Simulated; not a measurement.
# Al2Cu: a line through a two-coordinate scan

One line of a two-coordinate grid on Al₂Cu (I4/mcm, No. 140; 6 atoms in the cell): amplitude of mode 5 (149 cm⁻¹) is varied, at amplitude of mode 4 (149 cm⁻¹) = −0.126 Å.

Method: DFT LDA, scalar-relativistic, plane waves, PAW.

2 further runs of the same task are left out: 2 set aside as unsound or not needed.

## (1) The structure to begin with

The structure is tetragonal, space group I4/mcm (No. 140). The conventional cell has a = 5.934 Å, b = 5.934 Å, c = 4.784 Å, α = 90.00°, β = 90.00°, γ = 90.00°. Al (site symmetry m2m) has 4 Cu at 2.53 Å and 3 Al at 2.68 to 2.83 Å as nearest neighbours. Cu (site symmetry 422) is surrounded by 2 Cu at 2.39 Å and 8 Al at 2.53 Å.

As a file:

```
CELL_PARAMETERS angstrom
-2.96675 2.96675 2.39178
2.96675 -2.96675 2.39178
2.96675 2.96675 -2.39178
ATOMIC_POSITIONS crystal
Al 0.15955 0.65955 0.81911
Al 0.65955 0.84045 0.50000
Al 0.84045 0.34045 0.18089
Al 0.34045 0.15955 0.50000
Cu 0.75000 0.75000 0.00000
Cu 0.25000 0.25000 0.00000
```

It is the result of an earlier relaxation at this level (volume 14.03 Å³/atom; gap on the mesh: none (metal)).

## (2) Plan of the line

The energy is mapped over two normal modes frozen in (zone-centre modes of the cell shown).

First coordinate, amplitude of mode 4 (149 cm⁻¹), largest displacement: 11 values from −0.126 Å. Second coordinate, amplitude of mode 5 (149 cm⁻¹), largest displacement: 11 values from −0.126 Å.

Nothing else is relaxed (the cell and all other modes fixed). Energies count from the relaxed high-symmetry cell. Points are written as (first, second).

The modes come from a phonon run on the reference cell, made beforehand.

The patterns, per unit of each coordinate (Å):

| atom | x1 | y1 | z1 | x2 | y2 | z2 |
| --- | --- | --- | --- | --- | --- | --- |
| Al1 | 0.000 | 0.000 | -0.339 | 0.000 | 0.000 | 0.339 |
| Al2 | 0.000 | 0.000 | -0.339 | 0.000 | 0.000 | -0.339 |
| Al3 | 0.000 | 0.000 | 0.339 | 0.000 | 0.000 | -0.339 |
| Al4 | 0.000 | 0.000 | 0.339 | 0.000 | 0.000 | 0.339 |
| Cu5 | 1.000 | 0.000 | 0.000 | 0.000 | 1.000 | 0.000 |
| Cu6 | -1.000 | 0.000 | 0.000 | 0.000 | -1.000 | 0.000 |

## (3) The run at (−0.126 Å, −0.126 Å)

Input file input.yaml:

```yaml
crystal:
  lattice:
    - [-2.9667541119, 2.9667541119, 2.3917784768]
    - [2.9667541119, -2.9667541119, 2.3917784768]
    - [2.9667541119, 2.9667541119, -2.3917784768]
  atoms:
    - { symbol: Al, position: [0.1595548062, 0.6595548062, 0.8191077933] }
    - { symbol: Al, position: [0.6774232793, 0.858315486, 0.5] }
    - { symbol: Al, position: [0.8404451938, 0.3404451938, 0.1808922067] }
    - { symbol: Al, position: [0.3225767207, 0.141684514, 0.5] }
    - { symbol: Cu, position: [0.7287657518, 0.72876359, -0.0424706582] }
    - { symbol: Cu, position: [0.2712342482, 0.27123641, 0.0424706582] }
basis:
  ecutwfc: 520.0
kpoints:
  mp_grid: { grid: [10, 10, 10] }
hamiltonian:
  xc: lda
  pseudopotentials: { kind: paw, paw: { folder: soft_1 } }
scf:
  occupations: { method: gaussian, width: 0.15 }
output:
  forces: true
  stress: true
  eigenvalues: true
```

Started as:

```sh
dft run input.yaml --threads 4 --pin off --max-ram 8192MiB --backend cpu --events-out ev --progress --plain --runs-dir out
```

What it wrote (excerpt; [...] marks lines left out):

```text
Warning: the atoms were moved onto the symmetric positions of the space group found under crystal.symmetry.tolerance 1.0e-5 (fractional; no operation is sought that the atoms, as they stand in a round, miss by more than twice it, and no atom is moved by as much as it), and the run uses [...]
Warning: <dir> the record states the generating functional pbe (its physics header spells it `PBE`), which answers neither for hamiltonian.xc's functional nor for the lda family's — results may be inconsistent (PPs are generated against a specific XC)
[...]
Warning: RAYON_NUM_THREADS=4 ignored (pool sized by the plan → 4); use --threads N
[...]
Pseudopotentials: kind: paw
Pseudopotential: Al, paw, valence charge 3, recommended cutoff 420 eV (normal), <dir>
Pseudopotential: Cu, paw, valence charge 19, recommended cutoff 420 eV (normal), <dir>
Functional definition: SPW92
[...]
Crystal: 6 atoms, lattice volume = 84.206 Å³
Basis set: ecut = 520 eV, 2209 PW (Γ)
Bands: 31, of which v1, the nominal top of the filled ones, is band 25 counted from 1 (24 counted from 0)
Symmetry: 4 space group operations
Space group: C2/m (ITA 12), of the structure as read, at distance tolerance 4.4e-5 Å
k-points: 282 of 1000
[...]
SCF iter   1: F=—  HF=-15171.995168 eV  |F-HF|=—  |Δ(HF+E_count)|=         —  Δρ=3.76e-1  dr2=8.64e1  ethr=3.10e-3  ⟨swp⟩=7.8  Hψ=42901  notcnv=0
[...]
SCF iter   9: F=-15163.917550 eV  HF=-15163.917550 eV  |F-HF|=8.77e-9  |Δ(HF+E_count)|=   4.75e-7  Δρ=4.27e-6  dr2=1.42e-8  ethr=2.00e-10  ⟨swp⟩=10.1  Hψ=44005  notcnv=0
[...]
SCF converged after 9 iterations
Free energy (F): -15163.917550 eV
[...]
E sigma→0 (E₀):  -15163.907275 eV
Entropy (-TS):   -0.020551 eV (-3.425 meV/atom)
Fermi energy:    10.767863 eV
[...]
--- Forces (eV/Å), atoms counted from 1 ---
  atom   1  Al     0.02617678     0.02617678     0.00000000
  atom   2  Al     0.07457994    -0.07457994    -0.17145988
  atom   3  Al    -0.02617678    -0.02617678    -0.00000000
  atom   4  Al    -0.07457994     0.07457994     0.17145988
  atom   5  Cu     0.66072479     0.66072479    -0.00000000
  atom   6  Cu    -0.66072479    -0.66072479     0.00000000
[...]
--- Stress (GPa, compression-positive) ---
        0.970972       0.264315      -1.150762
        0.264315       0.970972       1.150762
       -1.150762       1.150762       0.274000
  P = ⅓ Tr σ = 0.7386 GPa (7.386 kbar)
--- Band table (eV; the first three rows and the last of 282) ---
[...]
```

Wall time 7.7 s (4 threads of Intel Xeon 6975P-C (Granite Rapids), shared host); peak memory 0.98 GiB.

On the map this point reads 181 meV.

## (4) Grid point (−0.126 Å, −0.101 Å)

Input file input.yaml:

```yaml
crystal:
  lattice:
    - [-2.9667541119, 2.9667541119, 2.3917784768]
    - [2.9667541119, -2.9667541119, 2.3917784768]
    - [2.9667541119, 2.9667541119, -2.3917784768]
  atoms:
    - { symbol: Al, position: [0.1613416535, 0.6613416535, 0.8191077933] }
    - { symbol: Al, position: [0.6756362501, 0.8565284568, 0.5] }
    - { symbol: Al, position: [0.8386583465, 0.3386583465, 0.1808922067] }
    - { symbol: Al, position: [0.3243637499, 0.1434715432, 0.5] }
    - { symbol: Cu, position: [0.7330128176, 0.7287638062, -0.0382233762] }
    - { symbol: Cu, position: [0.2669871824, 0.2712361938, 0.0382233762] }
basis:
  ecutwfc: 520.0
kpoints:
  mp_grid: { grid: [10, 10, 10] }
hamiltonian:
  xc: lda
  pseudopotentials: { kind: paw, paw: { folder: soft_1 } }
scf:
  occupations: { method: gaussian, width: 0.15 }
output:
  forces: true
  stress: true
  eigenvalues: true
```

Started as:

```sh
dft run input.yaml --threads 4 --pin off --max-ram 8192MiB --backend cpu --events-out ev --progress --plain --runs-dir out
```

What it wrote (excerpt; [...] marks lines left out):

```text
[...]
SCF converged after 9 iterations
Free energy (F): -15163.950120 eV
[...]
E sigma→0 (E₀):  -15163.939878 eV
Entropy (-TS):   -0.020484 eV (-3.414 meV/atom)
Fermi energy:    10.771567 eV
[...]
--- Forces (eV/Å), atoms counted from 1 ---
  atom   1  Al     0.00775968     0.03273913    -0.01762301
  atom   2  Al     0.07242661    -0.04698445    -0.15688207
  atom   3  Al    -0.00775968    -0.03273913     0.01762301
  atom   4  Al    -0.07242661     0.04698445     0.15688207
  atom   5  Cu     0.66009559     0.52646605     0.00028749
  atom   6  Cu    -0.66009559    -0.52646605    -0.00028749
[...]
--- Stress (GPa, compression-positive) ---
        0.891904       0.220036      -0.909413
        0.220036       0.731977       1.175336
       -0.909413       1.175336       0.196679
  P = ⅓ Tr σ = 0.6069 GPa (6.069 kbar)
--- Band table (eV; the first three rows and the last of 504) ---
[...]
```

Wall time 13 s (4 threads of Intel Xeon 6975P-C (Granite Rapids), shared host); peak memory 1.4 GiB.

Energy on the map's scale: 148 meV.

## (5) The run at (−0.126 Å, −0.076 Å)

Input file input.yaml:

```yaml
crystal:
  lattice:
    - [-2.9667541119, 2.9667541119, 2.3917784768]
    - [2.9667541119, -2.9667541119, 2.3917784768]
    - [2.9667541119, 2.9667541119, -2.3917784768]
  atoms:
    - { symbol: Al, position: [0.1631285008, 0.6631285008, 0.8191077933] }
    - { symbol: Al, position: [0.6738492209, 0.8547414275, 0.5] }
    - { symbol: Al, position: [0.8368714992, 0.3368714992, 0.1808922067] }
    - { symbol: Al, position: [0.3261507791, 0.1452585725, 0.5] }
    - { symbol: Cu, position: [0.7372598834, 0.7287640224, -0.0339760942] }
    - { symbol: Cu, position: [0.2627401166, 0.2712359776, 0.0339760942] }
basis:
  ecutwfc: 520.0
kpoints:
  mp_grid: { grid: [10, 10, 10] }
hamiltonian:
  xc: lda
  pseudopotentials: { kind: paw, paw: { folder: soft_1 } }
scf:
  occupations: { method: gaussian, width: 0.15 }
output:
  forces: true
  stress: true
  eigenvalues: true
  write_density: true
  write_potential: true
  elf: true
  volumetric_format: npy
```

Started as:

```sh
dft run input.yaml --threads 4 --pin off --max-ram 8192MiB --backend cpu --events-out ev --progress --plain --runs-dir out
```

What it wrote (excerpt; [...] marks lines left out):

```text
Warning: <dir> the record states the generating functional pbe (its physics header spells it `PBE`), which answers neither for hamiltonian.xc's functional nor for the lda family's — results may be inconsistent (PPs are generated against a specific XC)
[...]
Warning: RAYON_NUM_THREADS=4 ignored (pool sized by the plan → 4); use --threads N
[...]
[... 4 set-up lines as earlier in the session ...]
[...]
Crystal: 6 atoms, lattice volume = 84.206 Å³
Basis set: ecut = 520 eV, 2209 PW (Γ)
Bands: 31, of which v1, the nominal top of the filled ones, is band 25 counted from 1 (24 counted from 0)
Symmetry: 2 space group operations
Space group: P-1 (ITA 2), of the structure as read, at distance tolerance 4.4e-5 Å
k-points: 504 of 1000
[...]
SCF iter   1: F=—  HF=-15172.071363 eV  |F-HF|=—  |Δ(HF+E_count)|=         —  Δρ=3.76e-1  dr2=8.64e1  ethr=3.10e-3  ⟨swp⟩=7.9  Hψ=76905  notcnv=0
[...]
SCF iter   9: F=-15163.975400 eV  HF=-15163.975400 eV  |F-HF|=9.71e-9  |Δ(HF+E_count)|=   4.48e-7  Δρ=4.62e-6  dr2=1.57e-8  ethr=2.00e-10  ⟨swp⟩=13.3  Hψ=113845  notcnv=0
[...]
SCF converged after 9 iterations
Free energy (F): -15163.975400 eV
[...]
E sigma→0 (E₀):  -15163.965217 eV
Entropy (-TS):   -0.020366 eV (-3.394 meV/atom)
Fermi energy:    10.774665 eV
[...]
--- Forces (eV/Å), atoms counted from 1 ---
  atom   1  Al    -0.00865424     0.03574279    -0.03564510
  atom   2  Al     0.06857215    -0.02354794    -0.14126212
  atom   3  Al     0.00865424    -0.03574279     0.03564510
  atom   4  Al    -0.06857215     0.02354794     0.14126212
  atom   5  Cu     0.65939560     0.39370673     0.00040325
  atom   6  Cu    -0.65939560    -0.39370673    -0.00040325
[...]
--- Stress (GPa, compression-positive) ---
        0.832293       0.170288      -0.675274
        0.170288       0.538569       1.193291
       -0.675274       1.193291       0.143739
  P = ⅓ Tr σ = 0.5049 GPa (5.049 kbar)
--- Band table (eV; the first three rows and the last of 504) ---
[...]
```

Run time: 17 s. Hardware: 4 threads of Intel Xeon 6975P-C (Granite Rapids), shared host; peak memory 1.4 GiB.

Density in a lattice plane of the grid's cell (edges 4.83 and 4.83 Å, at 0.500 of the third edge), which holds Al.

Ten even steps from '0' (0.06 e/Å³) to '9' (0.26 e/Å³):
```
877766678899998521135788
666667777788974200025777
555666666678742000136665
445555555667531001256544
445555555566532223455433
456665544556655555544334
677765444556777765433345
788765444456777654333456
998754333456776543334568
998653334456765443335689
986543334567765433345789
765433345677765444456788
654333456777765544456777
443344555555665544556665
433455432223566555555554
444565210013576655555554
556663100024787666666655
677752000247988777776666
888753112589999887666777
888764456899999865446788
```
Columns run along the first of these edges and rows up along the second, over one cell in 24 and 20 even steps from the bottom left corner. Atoms in the plane (fractional): Al at (0.67, 0.85), Al at (0.33, 0.15).

ELF in the same plane.

Ten even steps from ' ' (0.02) to '@' (0.85):
```
######**++==++**%%@@@@@@@@@@##--..    ..--**####
**************##%%%%@@@@%%**--  ::::    --**####
++++++++******######%%%%**--  ::++::  ..--++++++
====++++++**********##**--..          ::========
--==++******++++++++++==::..      ..::----------
==****##****++==========--::::::::------::::----
**##%%####**==========++++++++++====--::::::--++
%%@@@@%%##++==----====++******++==--::::::--++##
@@@@@@%%**==--::--==++++****++++--::::::--++##%%
@@@@%%##++--::::--==++******++==--::::--++##%%@@
@@%%##++--::::::--++++****++++==--::--==**%%@@@@
%%##++--::::::--==++******++====----==++##%%@@@@
**++--::::::--====++++++++++==========**####%%##
==----::::------::::::::--==========++****##****
------------::..      ..::==++++++++++******++==
==========::          ..--**##**********++++++==
++++++++--..  ::++::  --**%%%%######******++++++
**####**--    ::::  --**%%@@@@%%%%##************
######**--..    ..--##@@@@@@@@@@%%**++==++**####
%%%%##**--::..::++%%@@@@@@@@@@%%++::..::--**##%%
```
Columns run along the first of these edges and rows up along the second, over one cell in 24 and 20 even steps from the bottom left corner. Atoms in the plane (fractional): Al at (0.67, 0.85), Al at (0.33, 0.15).

Both are smooth fields of the valence electrons: close to the nuclei they are not physical.

The highest ELF values outside the cores: 0.85 on the Al–Al line, 1.3 Å from Al; 0.66 on the Al–Cu line, 0.9 Å from Al; 0.62 beside Al, off the lines to its neighbours, 1.1 Å from Al.

That is 123 meV from the zero.

## (6) Grid point (−0.126 Å, −0.050 Å)

Input file input.yaml:

```yaml
crystal:
  lattice:
    - [-2.9667541119, 2.9667541119, 2.3917784768]
    - [2.9667541119, -2.9667541119, 2.3917784768]
    - [2.9667541119, 2.9667541119, -2.3917784768]
  atoms:
    - { symbol: Al, position: [0.1649153482, 0.6649153482, 0.8191077933] }
    - { symbol: Al, position: [0.6720621917, 0.8529543983, 0.5] }
    - { symbol: Al, position: [0.8350846518, 0.3350846518, 0.1808922067] }
    - { symbol: Al, position: [0.3279378083, 0.1470456017, 0.5] }
    - { symbol: Cu, position: [0.7415069492, 0.7287642386, -0.0297288122] }
    - { symbol: Cu, position: [0.2584930508, 0.2712357614, 0.0297288122] }
basis:
  ecutwfc: 520.0
kpoints:
  mp_grid: { grid: [10, 10, 10] }
hamiltonian:
  xc: lda
  pseudopotentials: { kind: paw, paw: { folder: soft_1 } }
scf:
  occupations: { method: gaussian, width: 0.15 }
output:
  forces: true
  stress: true
  eigenvalues: true
```

Started as:

```sh
dft run input.yaml --threads 4 --pin off --max-ram 8192MiB --backend cpu --events-out ev --progress --plain --runs-dir out
```

What it wrote (excerpt; [...] marks lines left out):

```text
Warning: <dir> the record states the generating functional pbe (its physics header spells it `PBE`), which answers neither for hamiltonian.xc's functional nor for the lda family's — results may be inconsistent (PPs are generated against a specific XC)
[...]
Warning: RAYON_NUM_THREADS=4 ignored (pool sized by the plan → 4); use --threads N
[...]
[... 4 set-up lines as earlier in the session ...]
[...]
Crystal: 6 atoms, lattice volume = 84.206 Å³
Basis set: ecut = 520 eV, 2209 PW (Γ)
Bands: 31, of which v1, the nominal top of the filled ones, is band 25 counted from 1 (24 counted from 0)
[... 2 set-up lines as earlier in the session ...]
k-points: 504 of 1000
[...]
SCF iter   1: F=—  HF=-15172.094619 eV  |F-HF|=—  |Δ(HF+E_count)|=         —  Δρ=3.76e-1  dr2=8.64e1  ethr=3.10e-3  ⟨swp⟩=7.9  Hψ=76919  notcnv=0
[...]
SCF iter   9: F=-15163.993432 eV  HF=-15163.993432 eV  |F-HF|=1.11e-8  |Δ(HF+E_count)|=   4.39e-7  Δρ=4.93e-6  dr2=1.75e-8  ethr=2.00e-10  ⟨swp⟩=10.1  Hψ=79045  notcnv=0
[...]
SCF converged after 9 iterations
Free energy (F): -15163.993432 eV
[...]
E sigma→0 (E₀):  -15163.983312 eV
Entropy (-TS):   -0.020239 eV (-3.373 meV/atom)
Fermi energy:    10.776986 eV
[...]
--- Forces (eV/Å), atoms counted from 1 ---
  atom   1  Al    -0.02314556     0.03516247    -0.05385092
  atom   2  Al     0.06299636    -0.00413242    -0.12479560
  atom   3  Al     0.02314556    -0.03516247     0.05385092
  atom   4  Al    -0.06299636     0.00413242     0.12479560
  atom   5  Cu     0.65879131     0.26195591     0.00036973
  atom   6  Cu    -0.65879131    -0.26195591    -0.00036973
[...]
--- Stress (GPa, compression-positive) ---
        0.790386       0.116130      -0.446836
        0.116130       0.396752       1.205511
       -0.446835       1.205511       0.109677
  P = ⅓ Tr σ = 0.4323 GPa (4.323 kbar)
--- Band table (eV; the first three rows and the last of 504) ---
[...]
```

It took 13 s on 4 threads of Intel Xeon 6975P-C (Granite Rapids), shared host; peak memory 1.4 GiB.

On the map this point reads 105 meV.

## (7) Point (−0.126 Å, −0.025 Å)

Input file input.yaml:

```yaml
crystal:
  lattice:
    - [-2.9667541119, 2.9667541119, 2.3917784768]
    - [2.9667541119, -2.9667541119, 2.3917784768]
    - [2.9667541119, 2.9667541119, -2.3917784768]
  atoms:
    - { symbol: Al, position: [0.1667021955, 0.6667021955, 0.8191077933] }
    - { symbol: Al, position: [0.6702751625, 0.8511673691, 0.5] }
    - { symbol: Al, position: [0.8332978045, 0.3332978045, 0.1808922067] }
    - { symbol: Al, position: [0.3297248375, 0.1488326309, 0.5] }
    - { symbol: Cu, position: [0.7457540151, 0.7287644547, -0.0254815302] }
    - { symbol: Cu, position: [0.2542459849, 0.2712355453, 0.0254815302] }
basis:
  ecutwfc: 520.0
kpoints:
  mp_grid: { grid: [10, 10, 10] }
hamiltonian:
  xc: lda
  pseudopotentials: { kind: paw, paw: { folder: soft_1 } }
scf:
  occupations: { method: gaussian, width: 0.15 }
output:
  forces: true
  stress: true
  eigenvalues: true
```

Started as:

```sh
dft run input.yaml --threads 4 --pin off --max-ram 8192MiB --backend cpu --events-out ev --progress --plain --runs-dir out
```

What it wrote (excerpt; [...] marks lines left out):

```text
[...]
SCF converged after 9 iterations
Free energy (F): -15164.004241 eV
[...]
E sigma→0 (E₀):  -15163.994168 eV
Entropy (-TS):   -0.020145 eV (-3.358 meV/atom)
Fermi energy:    10.778416 eV
[...]
--- Forces (eV/Å), atoms counted from 1 ---
  atom   1  Al    -0.03578224     0.03094749    -0.07203831
  atom   2  Al     0.05568031     0.01136972    -0.10766171
  atom   3  Al     0.03578224    -0.03094749     0.07203831
  atom   4  Al    -0.05568031    -0.01136972     0.10766171
  atom   5  Cu     0.65838435     0.13081792     0.00021811
  atom   6  Cu    -0.65838435    -0.13081792    -0.00021811
[...]
--- Stress (GPa, compression-positive) ---
        0.765370       0.058863      -0.222370
        0.058863       0.310413       1.212633
       -0.222370       1.212633       0.090684
  P = ⅓ Tr σ = 0.3888 GPa (3.888 kbar)
--- Band table (eV; the first three rows and the last of 504) ---
[...]
```

It took 13 s on 4 threads of Intel Xeon 6975P-C (Granite Rapids), shared host; peak memory 1.4 GiB.

On the map this point reads 94 meV.

## (8) Point (−0.126 Å, 0.000 Å)

Input file input.yaml:

```yaml
crystal:
  lattice:
    - [-2.9667541119, 2.9667541119, 2.3917784768]
    - [2.9667541119, -2.9667541119, 2.3917784768]
    - [2.9667541119, 2.9667541119, -2.3917784768]
  atoms:
    - { symbol: Al, position: [0.1684890428, 0.6684890428, 0.8191077933] }
    - { symbol: Al, position: [0.6684881332, 0.8493803399, 0.5] }
    - { symbol: Al, position: [0.8315109572, 0.3315109572, 0.1808922067] }
    - { symbol: Al, position: [0.3315118668, 0.1506196601, 0.5] }
    - { symbol: Cu, position: [0.7500010809, 0.7287646709, -0.0212342482] }
    - { symbol: Cu, position: [0.2499989191, 0.2712353291, 0.0212342482] }
basis:
  ecutwfc: 520.0
kpoints:
  mp_grid: { grid: [10, 10, 10] }
hamiltonian:
  xc: lda
  pseudopotentials: { kind: paw, paw: { folder: soft_1 } }
scf:
  occupations: { method: gaussian, width: 0.15 }
output:
  forces: true
  stress: true
  eigenvalues: true
```

Started as:

```sh
dft run input.yaml --threads 4 --pin off --max-ram 8192MiB --backend cpu --events-out ev --progress --plain --runs-dir out
```

What it wrote (excerpt; [...] marks lines left out):

```text
[...]
SCF converged after 9 iterations
Free energy (F): -15164.007843 eV
[...]
E sigma→0 (E₀):  -15163.997787 eV
Entropy (-TS):   -0.020111 eV (-3.352 meV/atom)
Fermi energy:    10.778899 eV
[...]
--- Forces (eV/Å), atoms counted from 1 ---
  atom   1  Al    -0.04661471     0.02303802    -0.09002590
  atom   2  Al     0.04661471     0.02303802    -0.09002590
  atom   3  Al     0.04661471    -0.02303802     0.09002590
  atom   4  Al    -0.04661471    -0.02303802     0.09002590
  atom   5  Cu     0.65823692     0.00000000    -0.00000000
  atom   6  Cu    -0.65823692     0.00000000     0.00000000
[...]
--- Stress (GPa, compression-positive) ---
        0.757027       0.000000       0.000000
        0.000000       0.281455       1.214970
        0.000000       1.214970       0.084583
  P = ⅓ Tr σ = 0.3744 GPa (3.744 kbar)
--- Band table (eV; the first three rows and the last of 282) ---
[...]
```

It took 7.7 s on 4 threads of Intel Xeon 6975P-C (Granite Rapids), shared host; peak memory 0.97 GiB.

On the map this point reads 90 meV.

## (9) Results

| amplitude of mode 5 (149 cm⁻¹), largest displacement (Å) | step | energy (meV) | slope (meV per Å) | pressure (GPa) | largest force on an atom (eV/Å) |
| --- | --- | --- | --- | --- | --- |
| −0.126 | 3 | 181 | −1438 | 0.74 | 0.93 |
| −0.101 | 4 | 148 | −1147 | 0.61 | 0.84 |
| −0.076 | 5 | 123 | −859 | 0.51 | 0.77 |
| −0.050 | 6 | 105 | −572 | 0.43 | 0.71 |
| −0.025 | 7 | 94 | −286 | 0.39 | 0.67 |
| 0.000 | 8 | 90 | 0 | 0.37 | 0.66 |
| 0.025 | – | 94 | – | 0.39 | 0.67 |
| 0.050 | – | 105 | – | 0.43 | 0.71 |
| 0.076 | – | 123 | – | 0.51 | 0.77 |
| 0.101 | – | 148 | – | 0.61 | 0.84 |
| 0.126 | – | 181 | 1438 | 0.74 | 0.93 |

Energies count from the relaxed high-symmetry cell. Rows without a step come from runs not printed here or follow by symmetry. Slopes come from the forces (and the stress, where the cell changes), not from differences of energies.

**Reading.** Along the line the energy is lowest at 0.000 Å, 90 meV from the zero. A parabola through the lowest point and its two neighbours puts the minimum at 0.0000 Å, with a curvature of about 11000 meV per Å². The highest point computed, at −0.126 Å, lies 90 meV above the lowest. This is one cut through a surface in two coordinates; the map's lowest point lies off it. With the other coordinates free, the energies away from the reference would be the same or lower.
